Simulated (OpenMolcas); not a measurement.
# Tc⁴⁺ among point charges: CASSCF and CASPT2 levels and susceptibility

How does a field of 6 point charges split the states of Tc⁴⁺, and what χT follows?

Method: state-averaged CASSCF and CASPT2, spin-orbit coupling by RASSI with atomic mean-field integrals. Code: OpenMolcas 26.06.

**1. The system**

- Species: Tc⁴⁺ (technetium, Z = 43, 39 electrons)
- Basis: ANO-RCC-VDZP [6s5p3d1f], 43 functions
- Scalar Hamiltonian: DKH2, point nucleus
- Inactive shells: 1s 2s 2p 3s 3p 3d 4s 4p
- Active space: 3 electrons in 5 orbitals (4d)
- Some configurations of this space: 4d³
- Orbitals: optimised for each spin and parity, averaged over all roots

Outer shells as boxes (Hund's rule):

4d3
```
4d [↑ ][↑ ][↑ ][  ][  ]
```

The ion sits among 6 point charges of -1.7 e arranged as an octahedron (Oh), 2.53 Å from the ion.

Each step is its own input file, run in one work folder so that later steps find the files of earlier ones. Labels, J, g values, rates, χT and fits are worked out afterwards by a script from the matrices that RASSI stores. The input lists half of the charges; inversion (Group=XYZ) makes the rest.

**2. One- and two-electron integrals**

File a.inp:

```
&GATEWAY
Coord
1

Tc 0.0 0.0 0.0
Basis=ANO-RCC-VDZP
Group=XYZ
NoMove
AngMom=0.0 0.0 0.0
AMFI
XField
3 Angstrom 0
2.530000 0.000000 0.000000 -1.700000
0.000000 2.530000 0.000000 -1.700000
0.000000 0.000000 2.530000 -1.700000
&SEWARD
```

On the command line:

```bash
$ OMP_NUM_THREADS=1 MOLCAS_MEM=1689 MOLCAS_PROJECT=a pymolcas a.inp > a.log
```

Standard output:

```text
Basis set label: TC.ANO-RCC...6S5P3D1F.

      Electronic valence basis set:
      ------------------
      Associated Effective Charge  43.000000 au
      Associated Actual Charge     43.000000 au
      Nuclear Model: Point charge

      Shell  nPrim  nBasis  Cartesian Spherical Contaminant
         s      21       6        X
         p      18       5        X
         d      13       3                 X
         f       6       1                 X
                  Relativistic Douglas-Kroll-Hess integrals:
                    - DKH order of Hamiltonian: 2
                    - DKH order of Properties : 0
                  Atomic mean-field integrals
```

**3. Reference wave functions, quartets of even parity, 10 roots**

File a.inp:

```
&RASSCF
FileOrb=start.orb
Symmetry=1
Spin=4
nActEl=3 0 0
Inactive=9 9
Ras2=5 0
CIRoot=10 10 1
SDav=10
CIMx=300
Iter=120 100
PrWF=0.3
OrbListing=Nothing
MaxOrb=0
>>> COPY $Project.JobIph JOB001
```

start.orb holds the contracted functions of the basis, ordered by shell, or the orbitals of the step before.

Standard output (excerpt; [...] marks lines left out):

```text
[...]
      Number of active orbitals                  5
[...]
      Spin quantum number                      1.5
[...]
      Active orbitals                            5   0
[...]
      Number of CSFs                            10
      Number of root(s) required                10
[...]
      Convergence after  7 iterations
[...]
      Natural orbitals and occupation numbers for root  1
      sym 1:   0.000000   1.000000   1.000000   1.000000  -0.000000
      Natural orbitals and occupation numbers for root  2
      sym 1:   1.000000   0.752073   0.752073   0.247927   0.247927
      Natural orbitals and occupation numbers for root  3
      sym 1:   0.714356   0.714356   1.000000   0.285644   0.285644
::    RASSCF root number  1 Total energy:  -4287.70665371
::    RASSCF root number  2 Total energy:  -4287.69525967
::    RASSCF root number  3 Total energy:  -4287.69525967
[...]
::    RASSCF root number  7 Total energy:  -4287.68648580
::    RASSCF root number  8 Total energy:  -4287.63044792
::    RASSCF root number  9 Total energy:  -4287.63044792
::    RASSCF root number 10 Total energy:  -4287.63044792
```

**4. Reference wave functions, doublets of even parity, 40 roots**

File a.inp:

```
&RASSCF
FileOrb=start.orb
Symmetry=1
Spin=2
nActEl=3 0 0
Inactive=9 9
Ras2=5 0
CIRoot=40 40 1
SDav=40
CIMx=300
Iter=120 100
PrWF=0.3
OrbListing=Nothing
MaxOrb=0
>>> COPY $Project.JobIph JOB002
```

Standard output (excerpt; [...] marks lines left out):

```text
[...]
      Number of active orbitals                  5
[...]
      Spin quantum number                      0.5
[...]
      Active orbitals                            5   0
[...]
      Number of CSFs                            40
      Number of root(s) required                40
[...]
      Convergence after  7 iterations
[...]
      Natural orbitals and occupation numbers for root  1
      sym 1:   0.967211   0.854371   0.136912   0.145915   0.895591
      Natural orbitals and occupation numbers for root  2
      sym 1:   0.844238   0.957078   0.145915   0.136912   0.915857
      Natural orbitals and occupation numbers for root  3
      sym 1:   0.875922   0.867373   0.251286   0.200855   0.804563
::    RASSCF root number  1 Total energy:  -4287.63304791
::    RASSCF root number  2 Total energy:  -4287.63304791
::    RASSCF root number  3 Total energy:  -4287.63130576
[...]
::    RASSCF root number 27 Total energy:  -4287.58816673
::    RASSCF root number 28 Total energy:  -4287.58816673
::    RASSCF root number 29 Total energy:  -4287.54612827
::    RASSCF root number 30 Total energy:  -4287.54455051
```

**5. RASSI: spin-orbit coupling between the states**

File a.inp:

```
&RASSI
NrOfJobIphs=2 10 40
1 2 3 4 5 6 7 8 9 10
1 2 3 4 5 6 7 8 9 10 11 12 13 14 15 16 17 18 19 20 21 22 23 24 25 26 27
28 29 30 31 32 33 34 35 36 37 38 39 40
IphNames
JOB001
JOB002
EJob
SpinOrbit
DIPRint=1.0
SOCoupling=1000.0
Subsets=2
Property=9
'ANGMOM' 1 'ANGMOM' 2 'ANGMOM' 3 'MLTPL  1' 1 'MLTPL  1' 2 'MLTPL  1' 3
'AMFI' 1 'AMFI' 2 'AMFI' 3
SOProperty=3
'ANGMOM' 1 'ANGMOM' 2 'ANGMOM' 3
```

Standard output:

```text
SPIN-FREE ENERGIES:
  (Shifted by EMIN (a.u.) =      -4287.7066537062)

 SF State       Relative EMIN(au)   Rel lowest level(eV)    D:o, cm**(-1)      L_eff

     1             0.0000000000        0.0000000000              0.0000         3.0
     2             0.0113940411        0.3100476534           2500.7030         3.0
     3             0.0113940411        0.3100476534           2500.7030         3.0
     4             0.0113940411        0.3100476534           2500.7030         3.0
     5             0.0201679062        0.5487966844           4426.3438         3.0
     6             0.0201679062        0.5487966844           4426.3438         3.0
     7             0.0201679062        0.5487966844           4426.3438         3.0
    11             0.0736057940        2.0029156916          16154.6045         4.0
    12             0.0736057940        2.0029156916          16154.6045         4.0
    13             0.0753479425        2.0503219658          16536.9619         4.1
    14             0.0753479425        2.0503219658          16536.9619         4.1
    15             0.0753479425        2.0503219658          16536.9619         4.1
    10             0.0762057833        2.0736650032          16725.2362         1.0
     8             0.0762057833        2.0736650032          16725.2362         1.0
     9             0.0762057833        2.0736650032          16725.2362         1.0
    16             0.0780943824        2.1250564027          17139.7358         4.0
    17             0.0817577770        2.2247424487          17943.7580         3.9
    18             0.0817577770        2.2247424487          17943.7580         3.9
    19             0.0817577770        2.2247424487          17943.7580         3.9
    20             0.0953808018        2.5954438394          20933.6663         3.9
    21             0.0953808018        2.5954438394          20933.6663         3.9
    22             0.0953808018        2.5954438394          20933.6663         3.9
    23             0.0966250853        2.6293025177          21206.7550         4.6
    24             0.0966250853        2.6293025177          21206.7550         4.6
    25             0.0966250853        2.6293025177          21206.7550         4.6
    26             0.1021674688        2.7801184554          22423.1676         4.2
    27             0.1021674688        2.7801184554          22423.1676         4.2
    28             0.1048165219        2.8522028633          23004.5675         3.7
    29             0.1048165219        2.8522028633          23004.5675         3.7
    30             0.1048165219        2.8522028633          23004.5675         3.7
    31             0.1067854190        2.9057792811          23436.6905         4.6
    32             0.1067854190        2.9057792811          23436.6905         4.6
    33             0.1067854190        2.9057792811          23436.6905         4.6
    34             0.1128369869        3.0704508322          24764.8561         2.8
    35             0.1128369869        3.0704508322          24764.8561         2.8
    36             0.1128369869        3.0704508322          24764.8561         2.8
    37             0.1184869804        3.2241949888          26004.8863         3.2
    38             0.1184869804        3.2241949888          26004.8863         3.2
    39             0.1605254339        4.3681195846          35231.2604         3.0
    40             0.1621031999        4.4110527850          35577.5400         3.0
Eigenvalues of complex Hamiltonian:
   -----------------------------------
  (Shifted by EMIN (a.u.) =      -4287.7066537062)

 SO State       Relative EMIN(au)   Rel lowest level(eV)    D:o, cm**(-1)     J-value

     1            -0.0040366624        0.0000000000              0.0000         1.8
     2            -0.0040366624        0.0000000000              0.0000         2.0
     3            -0.0040366624        0.0000000000              0.0000         1.9
     4            -0.0040366624        0.0000000000              0.0000         2.0
     5             0.0069609485        0.2992602373           2413.6966         1.6
     6             0.0069609485        0.2992602372           2413.6966         2.2
     7             0.0069609485        0.2992602373           2413.6966         1.6
     8             0.0069609485        0.2992602372           2413.6966         2.2
     9             0.0079478700        0.3261157410           2630.3008         2.2
    10             0.0079478700        0.3261157410           2630.3008         2.2
    11             0.0112076042        0.4148176251           3345.7298         2.6
    12             0.0112076042        0.4148176252           3345.7298         3.2
    13             0.0112076042        0.4148176251           3345.7298         2.6
    14             0.0112076042        0.4148176252           3345.7298         3.2
    15             0.0117350194        0.4291693243           3461.4840         2.8
    16             0.0117350194        0.4291693243           3461.4840         2.8
    17             0.0169897527        0.5721579016           4614.7647         2.6
    18             0.0169897527        0.5721579016           4614.7647         2.6
    19             0.0204147145        0.6653558601           5366.4569         3.5
    20             0.0204147145        0.6653558602           5366.4569         3.0
    21             0.0204147145        0.6653558601           5366.4569         3.5
    22             0.0204147145        0.6653558602           5366.4569         3.0
    23             0.0238683922        0.7593352194           6124.4516         2.8
    24             0.0238683922        0.7593352194           6124.4516         2.8
    25             0.0238683922        0.7593352193           6124.4516         4.0
    26             0.0238683922        0.7593352193           6124.4516         4.0
    27             0.0257781007        0.8113010348           6543.5841         3.5
    28             0.0257781007        0.8113010348           6543.5841         3.5
    29             0.0701864736        2.0197144224          16290.0954         1.1
    30             0.0701864736        2.0197144224          16290.0954         1.1
    31             0.0701998700        2.0200789563          16293.0356         1.7
    32             0.0701998700        2.0200789563          16293.0356         1.7
    33             0.0701998700        2.0200789564          16293.0356         1.8
    34             0.0701998700        2.0200789564          16293.0356         1.8
    35             0.0705683434        2.0301056299          16373.9062         3.1
    36             0.0705683434        2.0301056299          16373.9062         3.1
    37             0.0705683434        2.0301056299          16373.9062         2.7
    38             0.0705683434        2.0301056299          16373.9062         2.7
    39             0.0731971266        2.1016384636          16950.8574         2.6
    40             0.0731971266        2.1016384636          16950.8574         2.6
    41             0.0761086225        2.1808643044          17589.8569         2.9
Weights of the five most important spin-orbit-free states for each spin-orbit state.

 SO State  Total energy (au)           Spin-free states, spin, and weights
 -------------------------------------------------------------------------------------------------------
    1        -0.004037       1 1.5  0.7647    2 1.5  0.1005    3 1.5  0.0833    4 1.5  0.0268    6 1.5  0.0068
    2        -0.004037       1 1.5  0.7647    2 1.5  0.0916    4 1.5  0.0800    3 1.5  0.0390    5 1.5  0.0063
    3        -0.004037       1 1.5  0.7647    3 1.5  0.0941    4 1.5  0.0726    2 1.5  0.0439    7 1.5  0.0061
    4        -0.004037       1 1.5  0.7647    4 1.5  0.1014    3 1.5  0.0644    2 1.5  0.0448    5 1.5  0.0071
    5         0.006961       4 1.5  0.3813    6 1.5  0.1625    7 1.5  0.1524    3 1.5  0.1197    2 1.5  0.0980
    6         0.006961       2 1.5  0.3031    3 1.5  0.2779    5 1.5  0.2042    7 1.5  0.0690    6 1.5  0.0601
    7         0.006961       4 1.5  0.3825    6 1.5  0.1622    7 1.5  0.1522    3 1.5  0.1200    2 1.5  0.0964
    8         0.006961       2 1.5  0.3011    3 1.5  0.2810    5 1.5  0.2029    7 1.5  0.0708    6 1.5  0.0596
    9         0.007948       2 1.5  0.2940    3 1.5  0.2940    4 1.5  0.2940    5 1.5  0.0380    6 1.5  0.0380
   10         0.007948       2 1.5  0.2940    3 1.5  0.2940    4 1.5  0.2940    5 1.5  0.0380    6 1.5  0.0380
   11         0.011208       4 1.5  0.4232    1 1.5  0.1539    3 1.5  0.1536    2 1.5  0.1291    6 1.5  0.0626
   12         0.011208       2 1.5  0.3410    3 1.5  0.3176    1 1.5  0.1539    5 1.5  0.0776    4 1.5  0.0474
```

Time for these steps: 8.4 s (1 thread of Arm Neoverse V2, shared host).

States without spin-orbit coupling:

```tsv
state	degeneracy	E (cm-1)	free-ion L (%)
4A2	1	0	F (100)
4T2	3	2501	F (100)
4T1	3	4426	F (99)
2E	2	16155	G (84)
2T1	3	16537	G (84)
4T1	3	16725	P (99)
2A1	1	17140	G (100)
2T2	3	17944	G (96)
2T1	3	20934	H (55)
2T2	3	21207	H (82)
2E	2	22423	H (66)
2T1	3	23005	H (53)
2T1	3	23437	H (80)
2T2	3	24765	D (79)
2E	2	26005	D (62)
2A2	1	35231	F (100)
2T2	3	35578	F (99)
2T1	3	36239	F (99)
2E	2	54686	D (100)
2T2	3	55345	D (99)
```

With spin-orbit coupling:

```tsv
E (cm-1)	Degeneracy	Label	2S+1	g
0.0	4	Γ8	4	
2414	4	Γ8	4	
2630	2	Γ7	4	1.12 1.12 1.12
3346	4	Γ8	4	
3461	2	Γ6	4	2.91 2.91 2.91
4615	2	Γ7	4	0.87 0.87 0.87
5366	4	Γ8	4	
6124	4	Γ8	4	
6544	2	Γ6	4	4.88 4.88 4.88
16290	2	Γ6	4	1.95 1.95 1.95
16293	4	Γ8	4	
16374	4	Γ8	2	
16951	2	Γ6	2	1.07 1.07 1.07
17590	4	Γ8	2	
17987	2	Γ7	4	1.45 1.45 1.45
18015	4	Γ8	4	
18156	2	Γ7	2	1.34 1.34 1.34
18635	2	Γ6	2	3.67 3.67 3.67
18753	4	Γ8	2	
21245	2	Γ6	2	2.01 2.01 2.01
21900	4	Γ8	2	
22568	4	Γ8	2	
22704	2	Γ7	2	3.68 3.68 3.68
23431	4	Γ8	2
```

Principal g values are given for doublets only; a zero marks a field direction without first-order Zeeman splitting.

Powder χT (cm³ K/mol): 0.43 at 2 K, 0.44 at 5 K, 0.44 at 10 K, 0.44 at 20 K, 0.46 at 50 K, 0.49 at 100 K, 0.52 at 150 K, 0.55 at 200 K, 0.57 at 250 K, 0.60 at 300 K.

A ligand-field fit to the states below 45000 cm-1 gives 10Dq = 2578 cm-1, B = 904 cm-1 and C = 3686 cm-1 (C/B = 4.08), with a deviation of 35 cm-1.

Orbitals of the lowest block (energies include the constant potential of the surroundings):

```tsv
shell	space	energy (hartree)	mean occupation	⟨r²⟩ (bohr²)
1s	inactive	-776.9703	2.000	0.00155
2s	inactive	-113.4178	2.000	0.0262
2p	inactive	-101.2851	6.000	0.0207
3s	inactive	-20.6789	2.000	0.195
3p	inactive	-16.5777	6.000	0.199
3d	inactive	-9.9195	10.000	0.189
4s	inactive	-2.8528	2.000	1.26
4p	inactive	-1.5896	6.000	1.50
4d	RAS2		3.000	2.44
```

[end of part 1 of 2]
